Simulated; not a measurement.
# Sr3SnO: single point

The task, for Sr3SnO: 2 runs in a chain (single point).

Method: DFT PBEsol, scalar-relativistic, plane waves, PAW.

**What is known from experiment.**

Sr₃SnO, cubic antiperovskite (Pm-3m): experimental values by technique

X-ray diffraction gives the cubic cell. Polycrystalline samples with nominal Sr deficiencies from 0 to 0.7 all have a = 5.139 ± 0.002 Å [3]. Values quoted from earlier work are 5.1394 Å for single crystals [4] and 5.13767 ± 0.00006 Å, which indexes the pattern of a nearly stoichiometric powder [2]. A superconducting, Sr-deficient batch shows split peaks, with a = 5.1450 Å for its minor phase; the splitting is attributed most likely to local differences in Sr deficiency [4]. Because it comes from split peaks of a mixed-phase sample, that cell is a poorer reference for the stoichiometric crystal than the one that indexes the nearly stoichiometric powder.

¹¹⁹Sn Mössbauer spectroscopy at room temperature gives an isomer shift, relative to BaSnO₃, of +1.82 ± 0.01 mm/s for the major absorption of nearly stoichiometric powder, assigned to Sn⁴⁻ [2]. The main peak of nominally stoichiometric samples lies at about +1.8 mm/s, matching Mg₂Sn [3]. The +1.88 mm/s quoted elsewhere from earlier work on bulk Sr₃₋ₓSnO [1] very probably refers to this same measurement, not to an independent one.

X-ray photoelectron spectroscopy (Al Kα) on a film about 100 nm thick, grown on YSZ(001) and kept in ultrahigh vacuum, places Sn 3d₅/₂ at 483.87 eV below the Fermi level for the component assigned to the bulk antiperovskite; two further components are ascribed to a surface layer [1]. This binding energy includes core-hole relaxation, so it is not directly comparable with a ground-state orbital eigenvalue.

Sources

[1] "Unusual Valence State in the Antiperovskites Sr$_3$SnO and Sr$_3$PbO Revealed by X-ray Photoelectron Spectroscopy" (2019, arXiv:1909.12270)
[2] "Negative ionic states of tin in the oxide superconductor Sr$_{3-x}$SnO revealed by M\"{o}ssbauer spectroscopy" (2019, arXiv:1911.12934)
[3] "Evolution of Superconductivity with Sr-Deficiency in Antiperovskite Oxide Sr3−xSnO" (2019, doi:10.1038/s41598-018-38403-8)
[4] "Superconductivity in the antiperovskite Dirac-metal oxide Sr$_3$SnO" (2016, arXiv:1604.06238)

This is context; the session makes no direct comparison.

## (1) The system as given

Symmetry: Pm-3m, No. 221, cubic system. The conventional cell has a = 5.139 Å, b = 5.139 Å, c = 5.139 Å, α = 90.00°, β = 90.00°, γ = 90.00°. Sr (site symmetry 4/mmm) is surrounded by 2 O at 2.57 Å. Sn (site symmetry m-3m) is surrounded by 12 Sr at 3.63 Å. O (site symmetry m-3m) is surrounded by 6 Sr at 2.57 Å.

Coordinates:

```
CELL_PARAMETERS angstrom
5.13900 0.00000 0.00000
0.00000 5.13900 0.00000
0.00000 0.00000 5.13900
ATOMIC_POSITIONS crystal
Sr 0.00000 0.50000 0.50000
Sr 0.50000 0.00000 0.50000
Sr 0.50000 0.50000 0.00000
Sn 0.00000 0.00000 0.00000
O 0.50000 0.50000 0.50000
```

## (2) Single point: Sr3SnO, no spin

The input, input.yaml:

```yaml
crystal:
  lattice:
    - [5.139, 0.0, 0.0]
    - [0.0, 5.139, 0.0]
    - [0.0, 0.0, 5.139]
  atoms:
    - { symbol: Sr, position: [0.0, 0.5, 0.5] }
    - { symbol: Sr, position: [0.5, 0.0, 0.5] }
    - { symbol: Sr, position: [0.5, 0.5, 0.0] }
    - { symbol: Sn, position: [0.0, 0.0, 0.0] }
    - { symbol: O, position: [0.5, 0.5, 0.5] }
scf:
  occupations: { method: gaussian, width: 0.05 }
output:
  forces: true
  stress: true
  eigenvalues: true
  efg: {}
  bader: true
  write_density: true
  write_potential: true
  elf: true
  volumetric_format: npy
kpoints:
  mp_grid: { grid: [10, 10, 10] }
hamiltonian:
  xc: pbesol
```

The run is started by

```bash
> dft run input.yaml --threads 8 --pin off --max-ram 20480MiB --backend cpu --events-out ev --progress --plain --runs-dir out
```

What it wrote, cut to the lines that bear on the results:

```text
Warning: RAYON_NUM_THREADS=8 ignored (pool sized by the plan → 8); use --threads N
Sr, Sn: output.efg is read without spin–orbit coupling, which moves field gradients at and beside such atoms by some per cent and up to a factor of two; PAW files take it under magnetization.noncollinear and magnetization.spin_orbit
[...]
Pseudopotentials: kind: paw
Pseudopotential: Sr, paw, valence charge 10, recommended cutoff 420 eV (normal), Sr.paw
Pseudopotential: Sn, paw, valence charge 14, recommended cutoff 420 eV (normal), Sn.paw
Pseudopotential: O, paw, valence charge 6, recommended cutoff 420 eV (normal), O.paw
Functional definition: PBEsol
[...]
Crystal: 5 atoms, lattice volume = 135.718 Å³
Basis set: ecut = 420 eV, 2601 PW (Γ), exchange–correlation on 72×72×72 points (8 copies of the dense FFT grid, shifted against one another)
Bands: 30, of which v1, the nominal top of the filled ones, is band 25 counted from 1 (24 counted from 0)
Symmetry: 48 space group operations
Space group: Pm-3m (ITA 221), of the structure as read, at distance tolerance 5.1e-5 Å
k-points: 56 of 1000
[...]
SCF iter   1: F=—  HF=-16992.612005 eV  |F-HF|=—  |Δ(HF+E_count)|=         —  Δρ=9.82e-3  dr2=1.51e-1  ethr=1.77e-3  ⟨swp⟩=9.4  Hψ=9448  notcnv=0
[...]
SCF iter   7: F=-16992.578314 eV  HF=-16992.578314 eV  |F-HF|=5.63e-9  |Δ(HF+E_count)|=   8.83e-8  Δρ=2.12e-6  dr2=9.81e-9  ethr=2.00e-10  ⟨swp⟩=16.7  Hψ=13617  notcnv=0
[...]
SCF converged after 7 iterations
Free energy (F): -16992.578314 eV
[...]
E sigma→0 (E₀):  -16992.578133 eV
Entropy (-TS):   -0.000362 eV (-0.072 meV/atom)
Fermi energy:    9.088878 eV
[...]
--- Forces (eV/Å), atoms counted from 1 ---
  atom   1  Sr     0.00000000     0.00000000     0.00000000
  atom   2  Sr     0.00000000    -0.00000000    -0.00000000
  atom   3  Sr     0.00000000    -0.00000000     0.00000000
  atom   4  Sn    -0.00000000    -0.00000000    -0.00000000
  atom   5  O      0.00000000     0.00000000     0.00000000
[...]
--- Stress (GPa, compression-positive) ---
       -1.263910       0.000000       0.000000
       -0.000000      -1.263910       0.000000
        0.000000       0.000000      -1.263910
  P = ⅓ Tr σ = -1.2639 GPa (-12.639 kbar)
--- PAW observables at the nuclei: V_zz in 10²¹ V/m², potentials from the cell's mean, atoms counted from 1 ---
  atom   1  Sr V_zz =    -6.432547   η = 0.0000   by run symmetry: allowed
            electrostatic potential = -5509.446153 V   contact ρ = none
  atom   2  Sr V_zz =    -6.432547   η = 0.0000   by run symmetry: allowed
            electrostatic potential = -5509.446153 V   contact ρ = none
  atom   3  Sr V_zz =    -6.432547   η = 0.0000   by run symmetry: allowed
            electrostatic potential = -5509.446153 V   contact ρ = none
[...]
            electrostatic potential = -8172.463297 V   contact ρ = none
[...]
            electrostatic potential = -623.689695 V   contact ρ = none
--- Band table (eV; the first three rows and the last of 56) ---
[...]
--- Bader charges: 5 sites ---
  site symbol  charge [e]  shift [e]
     0     Sr      1.2524     0.0000
     1     Sr      1.2524     0.0000
     2     Sr      1.2524     0.0000
     3     Sn     -2.2501     0.0000
     4      O     -1.5072     0.0001
  estimated error of the sums over rays = 4.8e-4 e
```

Run time: 6.3 s. Hardware: 8 threads of Arm Neoverse V1, shared host; peak memory 0.7 GiB.

Site by site:

| atom | Bader charge (e) | Bader volume (Å³) |
| --- | --- | --- |
| Sr1 | +1.25 | 21.1 |
| Sr2 | +1.25 | 21.1 |
| Sr3 | +1.25 | 21.1 |
| Sn4 | -2.25 | 55.7 |
| O5 | -1.51 | 16.7 |

Density in a lattice plane of the grid's cell (edges 5.14 and 5.14 Å, at 0.500 of the third edge), which holds Sr and O.

Values in e/Å³, 12 rows by 12 columns:
```
0.05 0.05 0.05 0.12 0.72 2.29 2.66 2.29 0.72 0.12 0.05 0.05
0.06 0.05 0.04 0.06 0.22 0.73 1.14 0.73 0.22 0.06 0.04 0.05
0.16 0.12 0.06 0.05 0.09 0.19 0.26 0.19 0.09 0.05 0.06 0.12
1.12 0.72 0.22 0.09 0.17 0.43 0.66 0.43 0.17 0.09 0.22 0.72
2.63 2.29 0.73 0.19 0.43 1.93 4.03 1.93 0.43 0.19 0.73 2.29
1.07 2.66 1.14 0.26 0.66 4.03 7.55 4.03 0.66 0.26 1.14 2.66
2.63 2.29 0.73 0.19 0.43 1.93 4.03 1.93 0.43 0.19 0.73 2.29
1.12 0.72 0.22 0.09 0.17 0.43 0.66 0.43 0.17 0.09 0.22 0.72
0.16 0.12 0.06 0.05 0.09 0.19 0.26 0.19 0.09 0.05 0.06 0.12
0.06 0.05 0.04 0.06 0.22 0.73 1.14 0.73 0.22 0.06 0.04 0.05
0.05 0.05 0.05 0.12 0.72 2.29 2.66 2.29 0.72 0.12 0.05 0.05
0.05 0.05 0.06 0.16 1.12 2.63 1.07 2.63 1.12 0.16 0.06 0.05
```
Columns run along the first of these edges and rows up along the second, over one cell in 12 and 12 even steps from the bottom left corner. Atoms in the plane (fractional): Sr at (0.00, 0.50), Sr at (0.50, 0.00), O at (0.50, 0.50).

ELF in the same plane.

Ten even steps from '0' (0.00) to '9' (0.86):
```
332100259984248995200123
222100147999899974100122
111100014799999741000111
000000001245554210000000
221000000111111100000012
775310012344444321001357
999741025788988752014799
899972136899999863127999
248984137997679973148984
017994137985258973149971
248984137997679973148984
899972136899999863127999
999741025788988752014799
775310012344444321001357
221000000111111100000012
000000001245554210000000
111100014799999741000111
222100147999899974100122
332100259984248995200123
332100269971017996200123
```
Columns run along the first of these edges and rows up along the second, over one cell in 24 and 20 even steps from the bottom left corner. Atoms in the plane (fractional): Sr at (0.00, 0.50), Sr at (0.50, 0.00), O at (0.50, 0.50).

Both are smooth fields of the valence electrons: close to the nuclei they are not physical.

The highest ELF values outside the cores: 0.83 in the shell around O, 0.7 Å from O; 0.67 between the atoms, 1.7 Å from Sn.

## (3) Single point


Changes to input.yaml since step 2:

```diff
@@ -16,9 +16,3 @@
   stress: true
-  eigenvalues: true
-  efg: {}
-  bader: true
-  write_density: true
-  write_potential: true
-  elf: true
-  volumetric_format: npy
+  core_levels: { shells: { Sn: "3d" }, counted_from: fermi_level }
 kpoints:
```

The run is started by

```bash
> dft run input.yaml --threads 8 --pin off --max-ram 20480MiB --backend cpu --events-out ev --progress --plain --runs-dir out
```

What it wrote, cut to the lines that bear on the results:

```text
Warning: RAYON_NUM_THREADS=8 ignored (pool sized by the plan → 8); use --threads N
[...]
Pseudopotentials: kind: paw
Pseudopotential: Sr, paw, valence charge 10, recommended cutoff 420 eV (normal), Sr.paw
Pseudopotential: Sn, paw, valence charge 14, recommended cutoff 420 eV (normal), Sn.paw
Pseudopotential: O, paw, valence charge 6, recommended cutoff 420 eV (normal), O.paw
Functional definition: PBEsol
[...]
Crystal: 5 atoms, lattice volume = 135.718 Å³
Basis set: ecut = 420 eV, 2601 PW (Γ), exchange–correlation on 72×72×72 points (8 copies of the dense FFT grid, shifted against one another)
Bands: 30, of which v1, the nominal top of the filled ones, is band 25 counted from 1 (24 counted from 0)
Symmetry: 48 space group operations
Space group: Pm-3m (ITA 221), of the structure as read, at distance tolerance 5.1e-5 Å
k-points: 56 of 1000
[...]
  atom   5  O      0.00000000    -0.00000000     0.00000000
[...]
--- Stress (GPa, compression-positive) ---
       -1.263909      -0.000000       0.000000
       -0.000000      -1.263909       0.000000
        0.000000       0.000000      -1.263909
  P = ⅓ Tr σ = -1.2639 GPa (-12.639 kbar)
--- Band table (eV; the first three rows and the last of 56) ---
[...]
--- Core levels from the Fermi level (as output.core_levels.counted_from types it; a hole's nearest image at 5.1 Å) ---
  the holes have no spin: the levels are from a Fermi level or over no gap that is told, and spin could raise a moment that the run has not. Unless the cell is a magnet or has open f shells, set output.core_levels.add_spin: always
  atom         alike  shell      binding/eV   shift/eV difference/eV images/eV   SCF
  Sn 3             1     3d         484.158     +0.000       484.158         –    10
  the dataset of Sn with a 3d hole: scattering error 0.004 eV; free atom: scalar-relativistic, large and small components
  the two lines of Sn's 3d: 3d3/2 +5.041 eV and 3d5/2 -3.361 eV off its levels, 2 : 3 in strength
```

Run time: 5.4 s. Hardware: 8 threads of Arm Neoverse V1, shared host; peak memory 0.68 GiB.

## (4) The runs side by side

```
step  volume (Å³/atom)  pressure (GPa)  energy above the lowest (meV/atom)  gap on the mesh (eV)   time
   2             27.14            -1.3                                 0.0                  0.00  6.3 s
   3             27.14            -1.3                                 0.0                  0.00  5.4 s
```

The values hold for the settings typed; their convergence was not tested in this session.
